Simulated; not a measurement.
# BaTiO3: tests of the settings

Aim, for BaTiO3: test the k-point mesh.

Method: DFT r2SCAN, scalar-relativistic, plane waves, PAW.

1 further run of the same task is left out (set aside as unsound or not needed).

## 1. The starting structure

The structure is trigonal, space group R3m (No. 160). The conventional cell has a = 5.655 Å, b = 5.655 Å, c = 6.953 Å, α = 90.00°, β = 90.00°, γ = 120.00°. Ba (site symmetry 3m) has 12 O at 2.79 to 2.88 Å as nearest neighbours. Ti (site symmetry 3m) has 6 O at 1.88 to 2.14 Å as nearest neighbours. O (site symmetry m) has 2 Ti at 1.88 to 2.14 Å as nearest neighbours.

Structure file:

```
Ba Ti O
1.0
     2.82767    1.63255    2.31773
    -2.82767    1.63255    2.31773
     0.00000   -3.26511    2.31773
Ba Ti O
1 1 3
Direct
  0.00000 0.00000 0.00000
  0.51400 0.51400 0.51400
  0.49160 0.49160 0.98150
  0.49160 0.98150 0.49160
  0.98150 0.49160 0.49160
```

Source of the structure: the Crystallography Open Database. It is taken as it stands there.

## 2. The base run, which the others are set against

Input file input.yaml:

```yaml
crystal:
  lattice:
    - [2.8276681575, 1.6325549719, 2.317731608]
    - [-2.8276681575, 1.6325549719, 2.317731608]
    - [0.0, -3.2651099438, 2.317731608]
  atoms:
    - { symbol: Ba, position: [0.0, 0.0, 0.0] }
    - { symbol: Ti, position: [0.514, 0.514, 0.514] }
    - { symbol: O, position: [0.4916, 0.4916, 0.9815] }
    - { symbol: O, position: [0.4916, 0.9815, 0.4916] }
    - { symbol: O, position: [0.9815, 0.4916, 0.4916] }
basis:
  ecutwfc: 500
kpoints:
  mp_grid: { grid: [6, 6, 6] }
hamiltonian:
  xc: r2scan
scf:
  occupations: { method: gaussian, width: 0.02 }
output:
  forces: true
  stress: true
  eigenvalues: true
  populations: true
```

Its results, from an earlier run: -2036.7661 eV/atom at zero smearing, pressure 1.88 GPa, largest force 0.107 eV/Å, gap on the mesh 2.77 eV, in 7 SCF cycles and 16 s.

## 3. K-point mesh set to 1×1×1

input.yaml, as its differences from that of step 2:

```diff
@@ -14,3 +14,3 @@
 kpoints:
-  mp_grid: { grid: [6, 6, 6] }
+  mp_grid: { grid: [1, 1, 1] }
 hamiltonian:
@@ -23,2 +23 @@
   eigenvalues: true
-  populations: true
```

Run with:

```bash
> dft run input.yaml --threads 1 --pin off --max-ram 2560MiB --backend cpu --events-out ev --progress --plain --runs-dir out
```

Output, shortened:

```text
Warning: RAYON_NUM_THREADS=1 ignored (pool sized by the plan → 1); use --threads N
[...]
Pseudopotentials: kind: paw
Pseudopotential: Ba, paw, valence charge 10, recommended cutoff 500 eV (meta_gga), Ba.paw
Pseudopotential: Ti, paw, valence charge 12, recommended cutoff 500 eV (meta_gga), Ti.paw
Pseudopotential: O, paw, valence charge 6, recommended cutoff 500 eV (meta_gga), O.paw
Functional definition: r2SCAN
[...]
Crystal: 5 atoms, lattice volume = 64.196 Å³
Basis set: ecut = 500 eV, 1647 PW (Γ), exchange–correlation on 120×120×120 points (64 copies of the dense FFT grid, shifted against one another)
Bands: 25, of which v1, the nominal top of the filled ones, is band 20 counted from 1 (19 counted from 0)
Symmetry: 6 space group operations
Space group: R3m (ITA 160), of the structure as read, at distance tolerance 4.0e-5 Å
k-points: 1
[...]
SCF iter   1: F=—  HF=-10171.099137 eV  |F-HF|=—  |Δ(HF+E_count)|=         —  Δρ=9.67e-2  dr2=6.70e0  dr2_τ=1.03e0  ethr=1.77e-3  ⟨swp⟩=6.0  Hψ=127  notcnv=0
[...]
SCF iter   9: F=-10170.177427 eV  HF=-10170.177427 eV  |F-HF|=6.81e-8  |Δ(HF+E_count)|=   3.92e-8  Δρ=1.08e-5  dr2=8.69e-8  dr2_τ=6.72e-9  ethr=2.50e-10  ⟨swp⟩=9.0  Hψ=111  notcnv=0
[...]
SCF converged after 9 iterations
Free energy (F): -10170.177427 eV
[...]
E sigma→0 (E₀):  -10170.177427 eV
Fermi energy:    11.453805 eV
[...]
--- Forces (eV/Å), atoms counted from 1 ---
  atom   1  Ba     0.00000000    -0.00000000     1.77857920
  atom   2  Ti     0.00000000    -0.00000000    22.60541604
  atom   3  O     -0.00000000     2.83128199    -8.12785273
  atom   4  O      2.45196213    -1.41564099    -8.12785273
  atom   5  O     -2.45196213    -1.41564099    -8.12785273
[...]
--- Stress (GPa, compression-positive) ---
       42.972396       0.000000       0.000000
       -0.000000      42.972396      -0.000000
        0.000000      -0.000000      43.320364
  P = ⅓ Tr σ = 43.0884 GPa (430.884 kbar)
--- Band table (eV) ---
  k-point 0: bands = ["-48.9445", "-24.0951", "-24.0923", "-24.0923", "-15.2909", "-7.0251", "-6.3338", "-6.3338", "-0.0761", "-0.0761", "-0.0630", "8.2992", "8.2992", "8.3934", "9.3502", "9.3502", "9.6058", "10.1003", "10.3857", "10.3857", "12.5219", "12.5219", "12.6427", "14.7132", "14.7132"]
```

Wall time 4.4 s (1 thread of Intel Xeon Platinum 8259CL at 2.50GHz (Skylake/Cascade Lake), shared host); peak memory 0.47 GiB.

Result: -2034.0355 eV/atom at zero smearing, pressure 43.09 GPa, largest force 22.605 eV/Å and a gap of 2.14 eV on the mesh.

## 4. K-point mesh set to 3×3×3

input.yaml, as its differences from that of step 3:

```diff
@@ -14,3 +14,3 @@
 kpoints:
-  mp_grid: { grid: [1, 1, 1] }
+  mp_grid: { grid: [3, 3, 3] }
 hamiltonian:
```

Run with:

```bash
> dft run input.yaml --threads 1 --pin off --max-ram 2560MiB --backend cpu --events-out ev --progress --plain --runs-dir out
```

Output, shortened:

```text
Warning: RAYON_NUM_THREADS=1 ignored (pool sized by the plan → 1); use --threads N
[...]
[... 5 set-up lines as earlier in the session ...]
[...]
Crystal: 5 atoms, lattice volume = 64.196 Å³
Basis set: ecut = 500 eV, 1647 PW (Γ), exchange–correlation on 120×120×120 points (64 copies of the dense FFT grid, shifted against one another)
Bands: 25, of which v1, the nominal top of the filled ones, is band 20 counted from 1 (19 counted from 0)
[... 2 set-up lines as earlier in the session ...]
k-points: 6 of 27 (time reversal used)
[...]
SCF iter   1: F=—  HF=-10183.692818 eV  |F-HF|=—  |Δ(HF+E_count)|=         —  Δρ=2.17e-2  dr2=3.77e-1  dr2_τ=2.53e-1  ethr=1.77e-3  ⟨swp⟩=6.2  Hψ=770  notcnv=0
[...]
SCF iter   7: F=-10183.790486 eV  HF=-10183.790486 eV  |F-HF|=1.67e-8  |Δ(HF+E_count)|=   4.40e-7  Δρ=6.50e-6  dr2=1.54e-8  dr2_τ=4.61e-9  ethr=2.50e-10  ⟨swp⟩=7.8  Hψ=790  notcnv=0
[...]
SCF converged after 7 iterations
Free energy (F): -10183.790486 eV
[...]
E sigma→0 (E₀):  -10183.790486 eV
Fermi energy:    11.151951 eV
[...]
--- Forces (eV/Å), atoms counted from 1 ---
  atom   1  Ba     0.00000000     0.00000000     0.10283171
  atom   2  Ti     0.00000000     0.00000000     0.33878639
  atom   3  O      0.00000000    -0.09807183    -0.14724045
  atom   4  O     -0.08493270     0.04903592    -0.14724045
  atom   5  O      0.08493270     0.04903592    -0.14724045
[...]
--- Stress (GPa, compression-positive) ---
        2.046414      -0.000000      -0.000000
       -0.000000       2.046414      -0.000000
       -0.000000      -0.000000       1.869627
  P = ⅓ Tr σ = 1.9875 GPa (19.875 kbar)
--- Band table (eV; the first three rows and the last of 6) ---
[... band rows left out ...]
[...]
```

Wall time 5.4 s (1 thread of Intel Xeon Platinum 8259CL at 2.50GHz (Skylake/Cascade Lake), shared host); peak memory 0.48 GiB.

This run gives -2036.7581 eV/atom at zero smearing, pressure 1.99 GPa, largest force 0.339 eV/Å and a gap of 3.05 eV on the mesh.

## 5. What the k-point mesh changes

Energies are per atom, extrapolated to zero smearing, and count from the run at 6×6×6. Pressure is positive in compression.

| mesh | ΔE (meV/atom) | pressure (GPa) | largest change of a force component (eV/Å) | gap on the mesh (eV) | irreducible points | SCF cycles | CPU time |
| --- | --- | --- | --- | --- | --- | --- | --- |
| 1×1×1 | 2731 | 43.09 | 22.618 | 2.136 | 1 | 9 | 4.1 s |
| 3×3×3 | 8.04 | 1.99 | 0.351 | 3.051 | 6 | 7 | 5.2 s |
| 6×6×6 | 0.00 | 1.88 | 0.000 | 2.769 | 32 | 7 | 16 s |

Times: CPU seconds on a shared machine, a rough guide.

## 6. What came out

| quantity | value |
| --- | --- |
| k-point mesh: within 10 and 1 meV/atom of 6×6×6 from | 3×3×3; none of the others |

The energy still moves by 8.04 meV/atom between the last two values of the k-point mesh, so 1 meV/atom is not shown to be reached. The energy moves one way along this series. Forces come within 0.01 eV/Å only at the reference itself. 
